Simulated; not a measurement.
# [MnF6]2- (quartet): trial inputs and their diagnosis

Aim: try 2 inputs for [MnF6]2- (quartet) as typed, read how each ends, and find what has to change.

Computed with an electronic-structure code, Gaussian basis. Level: the settings change from run to run.

1 further run of the same task is left out (for a known fault of the program).

## (1) The molecule

The structure was relaxed beforehand with PBE-D4/def2-SVPD.

7 atoms, charge -2, spin multiplicity 4.

Atoms are counted from 1 here; the program's logs count them from 0.

Bond lengths: Mn1–F2 1.859 Å, Mn1–F3 1.859 Å, Mn1–F4 1.859 Å, Mn1–F5 1.859 Å, Mn1–F6 1.859 Å, Mn1–F7 1.859 Å. Angles: F2–Mn1–F3 180.0°, F2–Mn1–F4 90.0°, F2–Mn1–F5 90.0°, F2–Mn1–F6 90.0°, F2–Mn1–F7 90.0°, F3–Mn1–F4 90.0°, F3–Mn1–F5 90.0°, F3–Mn1–F6 90.0°, F3–Mn1–F7 90.0°, F4–Mn1–F5 180.0°, F4–Mn1–F6 90.0°, F4–Mn1–F7 90.0°, F5–Mn1–F6 90.0°, F5–Mn1–F7 90.0°, F6–Mn1–F7 180.0°.

## (2) Attempt 1

in.yaml

```yaml
crystal:
  periodic: [false, false, false]
  atoms:
    - {symbol: Mn, position_ang: [-0.072407, 0.067766, 0.016687]}
    - {symbol: F, position_ang: [0.097857, -0.110797, 1.850118]}
    - {symbol: F, position_ang: [0.020328, 0.106753, -1.900474]}
    - {symbol: F, position_ang: [1.759823, -0.113144, 0.119256]}
    - {symbol: F, position_ang: [-1.834483, -0.092782, -0.066666]}
    - {symbol: F, position_ang: [-0.042855, 1.869039, -0.083414]}
    - {symbol: F, position_ang: [0.094158, -1.711246, 0.012126]}
basis:
  gaussian: {orbitals: def2-TZVP}
total_charge: -2
magnetization: {spin_polarized: true, initial_magnetization: 11}
hamiltonian: {xc: {name: B2PLYP}}
```

Started as:

```console
$ dft run in.yaml --threads 4 --pin off --events-out ev --progress --plain --max-ram 8704MiB
```

What it wrote:

```text
Functional definition: B2PLYP
  name "B2PLYP"
  cite "Grimme, J. Chem. Phys. 124, 034108 (2006) doi:10.1063/1.2148954"
  cite "Becke, Phys. Rev. A 38, 3098 (1988) doi:10.1103/PhysRevA.38.3098"
  cite "Lee, Yang & Parr, Phys. Rev. B 37, 785 (1988) doi:10.1103/PhysRevB.37.785"
  parameter a = 0.53
  parameter c = 0.27
  exchange = (1 - a)*b88_x + a*exact_x
  correlation = (1 - c)*lyp_c + c*(mp2_os + mp2_ss)
1658 factors; integrals over basis functions are off by at most 4.4e-4 eV
mean field evaluation 1: about -47557.9831 eV, gradient 4.8e1 eV
mean field evaluation 2: about -47558.5845 eV, gradient 4.8e1 eV
mean field evaluation 4: about -47559.5158 eV, gradient 5.0e1 eV
mean field evaluation 8: about -47570.0424 eV, gradient 1.0e1 eV
mean field evaluation 16: about -47572.7376 eV, gradient 3.8e0 eV
mean field evaluation 32: about -47573.3489 eV, gradient 2.8e-2 eV
mean field evaluation 64: about -47573.2162 eV, gradient 4.7e0 eV
mean field evaluation 96: about -47559.4273 eV, gradient 4.4e1 eV
Error: SIGTERM received: run cancelled behind 121 evaluations of the mean field
```

Wall time 91 s (4 threads of Intel Xeon 6975P-C, shared host).

Diagnosis: Time ran out. The spin is set far too high for this molecule. Its coordinates are also moved off the relaxed structure. It asks for 11 unpaired electrons; the ground state has 3. Cure: set initial_magnetization back to that of the ground state.

## (3) Attempt 2

in.yaml

```yaml
crystal:
  periodic: [false, false, false]
  atoms:
    - {symbol: Mn, position_ang: [0.000004, -0.000000, -0.000005]}
    - {symbol: F, position_ang: [-0.017714, -0.009400, 1.858966]}
    - {symbol: F, position_ang: [0.017702, 0.009359, -1.858972]}
    - {symbol: F, position_ang: [1.858981, 0.005318, 0.017739]}
    - {symbol: F, position_ang: [-1.858981, -0.005282, -0.017727]}
    - {symbol: F, position_ang: [-0.005385, 1.859047, 0.009328]}
    - {symbol: F, position_ang: [0.005393, -1.859042, -0.009339]}
basis:
  gaussian: {orbitals: "6-31G*"}
total_charge: -2
magnetization: {spin_polarized: false, initial_magnetization: 3}
hamiltonian: {xc: {name: r2SCAN}}
correlation: {method: rpa}
md: {timestep: 0.5 fs, n_steps: 20, ensemble: nvt_langevin, temperature: 500, initial_velocities: maxwell_boltzmann, friction: 0.01, seed: 495}
scf: {omitted_lower_state_checks: [starts]}
```

The command is unchanged.

What it wrote:

```text
Error: forces are implemented only for Hartree–Fock and Kohn–Sham states of molecules, for MP2, coupled cluster and FCI on these and for active spaces without a correction or with SC-NEVPT2: ask for no forces
```

Run time: 0.05 s. Hardware: 4 threads of Intel Xeon 6975P-C, shared host.

Diagnosis: Refused before any calculation. The last message tells what the program can't do with this input.

## (4) How the tries ended

| attempt | level | ended | cause | time |
| --- | --- | --- | --- | --- |
| 1 | B2PLYP/def2-TZVP | timeout | the spin is set far too high for this molecule | 91 s |
| 2 | RPA/6-31G* | refused | see the message | 0.05 s |

1 timeout, 1 refused. A refusal costs next to no computing time.
